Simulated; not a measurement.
# CaPb3 (Pm-3m): band structure from a Python script

The task is a band structure, for CaPb3 (Pm-3m).

Computed with an electronic-structure code, driven from Python. Level of theory: DFT r2SCAN, plane waves, PAW.

**1. Starting point**

The structure is cubic, space group Pm-3m (No. 221). The conventional cell has a = 4.891 Å, b = 4.891 Å, c = 4.891 Å, α = 90.00°, β = 90.00°, γ = 90.00°. Ca (site symmetry m-3m) is surrounded by 12 Pb at 3.46 Å. Pb (site symmetry 4/mmm) is surrounded by 4 Ca at 3.46 Å and 8 Pb at 3.46 Å.

The script holds or builds the structure itself.

**2. The script**

Input file bands_capb3.py:

```python
"""Bands of CaPb3 along a path through the zone."""

from collections import Counter
from dataclasses import dataclass
import json
import warnings

import dft as az
import matplotlib.pyplot as plt
import numpy as np
from pymatgen.core import Structure
from pymatgen.symmetry.analyzer import SpacegroupAnalyzer


@dataclass(frozen=True)
class Settings:
    smearing: str = "fermi_dirac"
    k_density: float = 3.8
    extra_bands: int = 8


opts = Settings()

warnings.simplefilter("ignore", az.DeckWarning)

vectors = np.array([
    [4.891, 0.0, 0.0],
    [0.0, 4.891, 0.0],
    [0.0, 0.0, 4.891],
])
xtal = (
    az.Lattice.of(vectors)
    .atom("Ca", [0.0, 0.0, 0.0])
    .atom("Pb", [0.0, 0.5, 0.5])
    .atom("Pb", [0.5, 0.0, 0.5])
    .atom("Pb", [0.5, 0.5, 0.0])
)

# vertices of the path, as fractions of the reciprocal vectors
path = [
    ("G", (0.0, 0.0, 0.0)),
    ("X", (0.0, 0.5, 0.0)),
    ("M", (0.5, 0.5, 0.0)),
    ("G", (0.0, 0.0, 0.0)),
    ("R", (0.5, 0.5, 0.5)),
]
calculation = (
    xtal.calculation()
    .basis(41 * az.Ry)
    .pseudopotentials("paw")
    .functional(az.Functional.R2SCAN)
    .occupations(opts.smearing)
    .kpoints(density=opts.k_density)
    .band_structure([point for _, point in path], intervals=8)
    .scf(extra_bands=opts.extra_bands)
)
out = calculation.run(events_out="events.ndjson")
summary = out.report
with open("events.ndjson") as stream:
    kinds = Counter(json.loads(line)["event"] for line in stream)
print("events:", {kind: kinds[kind] for kind in ("scf_iter", "scf_done", "notice", "finished")})

energy = summary["free_energy_ev"]
print("CaPb3: {:.6f} eV = {:.6f} Ry = {:.6f} Ha".format(energy, energy / 13.605693, energy / 27.211386))
print("Fermi level {:.4f} eV, {} k-points, {} symmetry operations".format(summary["fermi_energy_ev"], summary["n_kpoints"], summary["n_symmetry_ops"]))

final = Structure(out.lattice.cell_ang, [s.symbol for s in out.lattice.sites], [s.position_frac for s in out.lattice.sites])
analyser = SpacegroupAnalyzer(final, symprec=0.01)
standard = analyser.get_conventional_standard_structure()
print(analyser.get_crystal_system(), analyser.get_space_group_symbol(), len(standard), "atoms in the conventional cell")
print("a b c (A):", [round(x, 4) for x in standard.lattice.abc], " angles:", [round(x, 2) for x in standard.lattice.angles])
print(f"mass density {float(final.density):.3f} g/cm^3")

bands = out.band_structure()
fermi = bands.fermi_energy_ev
print(f"zero of the bands: {fermi:.3f} eV, the Fermi level found on the SCF mesh")
reciprocal = 2 * np.pi * np.linalg.inv(out.lattice.cell_ang).T
steps = np.linalg.norm(np.diff(bands.kpoints_frac @ reciprocal, axis=0), axis=1)
distance = np.concatenate([[0], np.cumsum(steps)])
fig, ax = plt.subplots(figsize=(5, 4))
for channel, colour in zip(bands.channels, ("C0", "C3")):
    ax.plot(distance, channel.eigenvalues_ev - fermi, colour, lw=1)
ax.set_xticks(distance[::8], [label for label, _ in path])
ax.set(ylim=(-8, 8), ylabel="E - E_F (eV)", xlim=(0, distance[-1]))
ax.grid(axis="x")
fig.savefig("bands.png", dpi=100)
first = bands.channels[0].eigenvalues_ev - fermi
near = np.argsort(np.abs(first.mean(axis=0)))[:4]
for band in sorted(near):
    print(f"band {band + 1}: {first[:, band].min():.3f} to {first[:, band].max():.3f} eV")
```

**3. Running it**

Launch:

```bash
python bands_capb3.py
```

The program printed:

```text
events: {'scf_iter': 7, 'scf_done': 1, 'notice': 2, 'finished': 1}
CaPb3: -37585.717835 eV = -2762.499333 Ry = -1381.249666 Ha
Fermi level 10.4842 eV, 10 k-points, 48 symmetry operations
cubic Pm-3m 4 atoms in the conventional cell
a b c (A): [4.891, 4.891, 4.891]  angles: [90.0, 90.0, 90.0]
mass density 9.391 g/cm^3
zero of the bands: 10.484 eV, the Fermi level found on the SCF mesh
band 25: -3.426 to -0.429 eV
band 26: -3.426 to 2.222 eV
band 27: -0.223 to 2.499 eV
band 28: 0.067 to 3.739 eV
```

Run time: 12 s. Hardware: 1 thread of Arm Neoverse V2, shared host; peak memory 0.7 GiB.

Lines on the test bed's own set-up are left out of the output.

**4. The run's own record**

The report of the run holds:

```csv
item,value
SCF cycles in all,7
k-points solved,10
plane waves,3431
bands,34
valence electrons,52
free energy (eV),-37585.71784
Fermi level (eV),10.484
"lowest empty less highest filled level on the mesh, by band count (eV)",-2.356
```

**5. Band structure**

The run's results hold a band table, bands.tsv.

bands.tsv at the labelled points (eV, zero at the Fermi level; the bands nearest the Fermi level):

```tsv
point	band 23	band 24	band 25	band 26	band 27	band 28	band 29	band 30
Γ	-2.78	-2.78	-2.78	2.22	2.22	2.22	2.35	2.85
X	-1.92	-1.92	-0.71	-0.38	0.07	0.07	1.21	3.05
M	-4.08	-0.92	-0.43	-0.43	0.39	0.39	0.56	3.04
Γ	-2.78	-2.78	-2.78	2.22	2.22	2.22	2.35	2.85
R	-4.45	-3.43	-3.43	-3.43	1.76	3.74	3.74	3.97
```

**6. Again, from the shell**

Run from a file, the same calculation prints its log.

Input file input.yaml:

```yaml
crystal:
  lattice:
    - [4.891, 0.0, 0.0]
    - [0.0, 4.891, 0.0]
    - [0.0, 0.0, 4.891]
  atoms:
    - { symbol: Ca, position: [0.0, 0.0, 0.0] }
    - { symbol: Pb, position: [0.0, 0.5, 0.5] }
    - { symbol: Pb, position: [0.5, 0.0, 0.5] }
    - { symbol: Pb, position: [0.5, 0.5, 0.0] }
basis:
  ecutwfc: 557.8334180428
kpoints:
  mp_grid: { kspacing: 0.2631578947368 }
  band_path:
    path:
      - [0.0, 0.0, 0.0]
      - [0.0, 0.5, 0.0]
      - [0.5, 0.5, 0.0]
      - [0.0, 0.0, 0.0]
      - [0.5, 0.5, 0.5]
    npoints: 8
hamiltonian:
  xc: r2scan
  pseudopotentials: { kind: paw }
scf:
  n_extra_bands: 8
  occupations: { method: fermi_dirac }
```

Launch:

```bash
dft run input.yaml --threads 1 --pin off --max-ram 3072MiB --backend cpu --events-out ev --progress --plain --runs-dir out
```

The program printed, cut to the lines that bear on the results:

```text
Warning: RAYON_NUM_THREADS=1 ignored (pool sized by the plan → 1); use --threads N
scf.n_extra_bands = 8 over 26 filled bands (N_el = 52.0): the run solves 34 bands
[...]
Pseudopotentials: kind: paw
Pseudopotential: Ca, paw, valence charge 10, recommended cutoff 500 eV (meta_gga), Ca.paw
Pseudopotential: Pb, paw, valence charge 14, recommended cutoff 500 eV (meta_gga), Pb.paw
Functional definition: r2SCAN
[...]
Crystal: 4 atoms, lattice volume = 117.002 Å³
Basis set: ecut = 557.8334180428 eV, 3431 PW (Γ), exchange–correlation on 160×160×160 points (64 copies of the dense FFT grid, shifted against one another)
Bands: 34, of which v1, the nominal top of the filled ones, is band 26 counted from 1 (25 counted from 0)
Symmetry: 48 space group operations
Space group: Pm-3m (ITA 221), of the structure as read, at distance tolerance 4.9e-5 Å
k-points: 10 of 125
[...]
SCF iter   1: F=—  HF=-37585.676903 eV  |F-HF|=—  |Δ(HF+E_count)|=         —  Δρ=7.53e-3  dr2=9.15e-2  dr2_τ=9.41e-3  ethr=1.77e-3  ⟨swp⟩=10.4  Hψ=1973  notcnv=0  defer=2
[...]
SCF iter   7: F=-37585.717835 eV  HF=-37585.717835 eV  |F-HF|=4.10e-8  |Δ(HF+E_count)|=   5.70e-7  Δρ=7.64e-6  dr2=8.17e-8  dr2_τ=2.04e-9  ethr=1.92e-10  ⟨swp⟩=8.9  Hψ=1460  notcnv=0
[...]
NSCF: frozen V_eff on 33 k-points
SCF converged after 7 iterations
Free energy (F): -37585.717835 eV
[...]
E sigma→0 (E₀):  -37585.660882 eV
Entropy (-TS):   -0.113907 eV (-28.477 meV/atom)
Fermi energy:    10.484203 eV
[...]
--- Band table (eV; the first three rows and the last of 10) ---
[...]
```

Wall time 11 s (1 thread of Arm Neoverse V2, shared host); peak memory 0.55 GiB.

Script and command line differ by 0.000 meV in the energy.

**7. Summary of results**

| quantity | value |
| --- | --- |
| free energy | -37585.7178 eV (-9396.4295 eV/atom) |
| bands on the path | cross the Fermi level |

In words: The path shows bands through the Fermi level: a metal at this level of theory. Notes:
- The computed bands are complete only to about 3.0 eV above the Fermi level.
- The mesh is modest for a metal, so energies can be off by several to tens of meV an atom and pressures by half a GPa or more; differences at equal mesh fare better.
- The zero of the levels is a convention of the potentials, so an absolute Fermi energy is no work function.
- Levels are Kohn-Sham eigenvalues on this mesh, without spin-orbit coupling.
